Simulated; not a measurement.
# CHAlGa (doublet): relaxing a cheap start

Aim: relax a generated start of CHAlGa (doublet) and see which bonds hold.

Method: UKS PBE0/def2-TZVP; program: unnamed code, Gaussian basis.

## (1) Where the work starts

4 atoms, charge 0, spin multiplicity 2.

Atoms are counted from 1 here; the program's logs count them from 0.

Bond lengths: Al1–C2 1.860 Å, Al1–H4 1.623 Å, C2–Ga3 2.002 Å. Angles: C2–Al1–H4 179.3°, Al1–C2–Ga3 107.0°.

The start was built by rule and, where that kept it together, relaxed with GFN2-xTB. Sticks and bond lists go by distance. No spin-orbit coupling is included. 

## (2) The run

Input file in.yaml:

```yaml
crystal:
  periodic: [false, false, false]
  atoms:
    - {symbol: Al, position_ang: [-2.124875, 0.039120, -0.003114]}
    - {symbol: C, position_ang: [-0.619495, -1.052884, -0.009781]}
    - {symbol: Ga, position_ang: [0.978893, 0.152132, 0.002853]}
    - {symbol: H, position_ang: [-3.451001, 0.975509, 0.002545]}
basis:
  gaussian: {orbitals: def2-TZVP}
magnetization: {spin_polarized: true, initial_magnetization: 1}
hamiltonian: {xc: pbe0}
relax: {f_tol: 0.004, max_steps: 80}
```

On the command line:

```
$ dft run in.yaml --threads 1 --pin off --events-out ev --progress --plain --max-ram 2176MiB
```

Log:

```text
Functional definition: PBE0
  name "PBE0"
  cite "Adamo & Barone, J. Chem. Phys. 110, 6158 (1999) doi:10.1063/1.478522"
  cite "Perdew, Burke & Ernzerhof, Phys. Rev. Lett. 77, 3865 (1996) doi:10.1103/PhysRevLett.77.3865"
  parent pbe
  parameter a = 0.25
  parameter kappa = 0.804
  parameter beta = 0.06672455060314922
  exchange = (1 - a)*pbe_x(kappa = kappa, mu = beta*pi^2/3) + a*exact_x
  correlation = pbe_c(beta = beta)
916 factors; their error is unknown
mean field evaluation 1: about -59995.5519 eV, gradient 5.6e1 eV
mean field evaluation 2: about -59910.7647 eV, gradient 9.2e1 eV
mean field evaluation 4: about -60011.4812 eV, gradient 1.4e1 eV
mean field evaluation 8: about -60013.0277 eV, gradient 4.2e-1 eV
mean field evaluation 16: about -60013.2400 eV, gradient 1.1e-2 eV
mean field evaluation 32: about -60013.2400 eV, gradient 1.2e-5 eV
mean field -60013.23998629 eV, -2205.4458910612 hartree, gradient 2.7e-6 eV, S^2 0.771047; 3 other end points of the search recorded, 0 dependent functions left out
the calculation of the forces begins
reference -60013.24001264 eV, -2205.4458920295 hartree; 26, 25 occupied and 96, 97 virtual orbitals, 916 factors
relax step   1: F+E_penalty+E_count = -60013.23998629 eV  Δ(F+E_penalty+E_count) = +0.000e0 eV  max|allowed force component| = 1.554e0 eV/Å  Δτ_max = 0.0000 Å  (100 SCF iters, accepted)
these checks for a lower state are left out or cut short: starts, cluster_reference, orbital_swaps, neighbouring_geometries, increment
916 factors; their error is unknown
mean field -60013.44649525 eV, -2205.4534801253 hartree, gradient 2.0e-5 eV, S^2 0.769507; 0 other end points of the search recorded, 0 dependent functions left out
the calculation of the forces begins
reference -60013.44652125 eV, -2205.4534810809 hartree; 26, 25 occupied and 96, 97 virtual orbitals, 916 factors
relax step   2: F+E_penalty+E_count = -60013.44649525 eV  Δ(F+E_penalty+E_count) = -2.065e-1 eV  max|allowed force component| = 8.324e-1 eV/Å  Δτ_max = 0.1180 Å  (55 SCF iters, accepted)
these checks for a lower state are left out or cut short: starts, cluster_reference, orbital_swaps, neighbouring_geometries, increment
916 factors; their error is unknown
mean field -60013.48556021 eV, -2205.4549157362 hartree, gradient 1.8e-5 eV, S^2 0.770179; 0 other end points of the search recorded, 0 dependent functions left out
the calculation of the forces begins
reference -60013.48558594 eV, -2205.4549166816 hartree; 26, 25 occupied and 96, 97 virtual orbitals, 916 factors
relax step   3: F+E_penalty+E_count = -60013.48556021 eV  Δ(F+E_penalty+E_count) = -3.906e-2 eV  max|allowed force component| = 4.682e-1 eV/Å  Δτ_max = 0.0985 Å  (50 SCF iters, accepted)
these checks for a lower state are left out or cut short: starts, cluster_reference, orbital_swaps, neighbouring_geometries, increment
916 factors; their error is unknown
mean field evaluation 64: about -60013.2794 eV, gradient 3.6e0 eV
mean field -60013.49474015 eV, -2205.4552530926 hartree, gradient 1.8e-5 eV, S^2 0.768808; 0 other end points of the search recorded, 0 dependent functions left out
the calculation of the forces begins
reference -60013.49476594 eV, -2205.4552540404 hartree; 26, 25 occupied and 96, 97 virtual orbitals, 916 factors
relax step   4: F+E_penalty+E_count = -60013.49474015 eV  Δ(F+E_penalty+E_count) = -9.180e-3 eV  max|allowed force component| = 1.033e-1 eV/Å  Δτ_max = 0.0440 Å  (51 SCF iters, accepted)
these checks for a lower state are left out or cut short: starts, cluster_reference, orbital_swaps, neighbouring_geometries, increment
916 factors; their error is unknown
mean field -60013.49487076 eV, -2205.4552578926 hartree, gradient 1.2e-5 eV, S^2 0.769278; 0 other end points of the search recorded, 0 dependent functions left out
the calculation of the forces begins
reference -60013.49489654 eV, -2205.4552588398 hartree; 26, 25 occupied and 96, 97 virtual orbitals, 916 factors
relax step   5: F+E_penalty+E_count = -60013.49487076 eV  Δ(F+E_penalty+E_count) = -1.306e-4 eV  max|allowed force component| = 8.302e-2 eV/Å  Δτ_max = 0.0191 Å  (49 SCF iters, accepted)
these checks for a lower state are left out or cut short: starts, cluster_reference, orbital_swaps, neighbouring_geometries, increment
916 factors; their error is unknown
mean field -60013.49525770 eV, -2205.4552721122 hartree, gradient 9.6e-6 eV, S^2 0.769200; 0 other end points of the search recorded, 0 dependent functions left out
the calculation of the forces begins
reference -60013.49528347 eV, -2205.4552730595 hartree; 26, 25 occupied and 96, 97 virtual orbitals, 916 factors
relax step   6: F+E_penalty+E_count = -60013.49525770 eV  Δ(F+E_penalty+E_count) = -3.869e-4 eV  max|allowed force component| = 3.888e-3 eV/Å  Δτ_max = 0.0091 Å  (48 SCF iters, accepted)
916 factors; their error is unknown
mean field evaluation 96: about -60013.2844 eV, gradient 6.5e-1 eV
mean field -60013.49525770 eV, -2205.4552721122 hartree, gradient 1.1e-5 eV, S^2 0.769200; 4 other end points of the search recorded, 0 dependent functions left out
the calculation of the forces begins
reference -60013.49528347 eV, -2205.4552730595 hartree; 26, 25 occupied and 96, 97 virtual orbitals, 916 factors
Total energy: -60013.49528347 eV, -2205.4552730595 hartree
Atom 0 at    -1.988686     0.166917    -0.001828 Å, force    -0.002949    -0.001100    -0.000014 eV/Å
Atom 1 at    -0.632031    -1.051260    -0.009788 Å, force     0.003888     0.002554     0.000028 eV/Å
Atom 2 at     0.806442     0.119961     0.002306 Å, force    -0.001684    -0.002292    -0.000022 eV/Å
Atom 3 at    -3.402203     0.878259     0.001813 Å, force     0.000745     0.000838     0.000008 eV/Å
Dipole moment:    -0.154990     0.443629     0.003448 e Å
```

Wall time 64 s (1 thread of Arm Neoverse V2, shared host); peak memory 0.45 GiB.

Step by step:

```
step  energy from step 1 (eV)  largest force component (eV/Å)
   1                   0.0000                          1.5538
   2                  -0.2065                          0.8324
   3                  -0.2456                          0.4682
   4                  -0.2548                          0.1033
   5                  -0.2549                          0.0830
   6                  -0.2553                          0.0039
```

Bond lengths before and after, largest changes first:

```
  bond  before (Å)  after (Å)  change (Å)
C2–Ga3       2.002      1.855      -0.147
Al1–H4       1.623      1.582      -0.041
Al1–C2       1.860      1.823      -0.036
```

Mulliken charges at the end point, from the report:

```
atom  value (e)
 Al1       0.26
  C2      -0.26
 Ga3       0.05
  H4      -0.04
```

At the end: Bond lengths: Al1–C2 1.823 Å, Al1–H4 1.582 Å, C2–Ga3 1.855 Å. Angles: C2–Al1–H4 164.8°, Al1–C2–Ga3 98.9°.

## (3) What came out

```
                  quantity           value
                     steps               6
             energy gained        0.255 eV
shift from the start (rms)         0.139 Å
              total energy  -60013.4953 eV
             dipole moment          2.26 D
                      ⟨S²⟩           0.769
```

In words: The bonds of the start are those of the end. C2–Ga3 went from 2.002 to 1.855 Å. No vibrations were run, so this is a stationary point, not a proven minimum, and this spin need not be the ground state's.
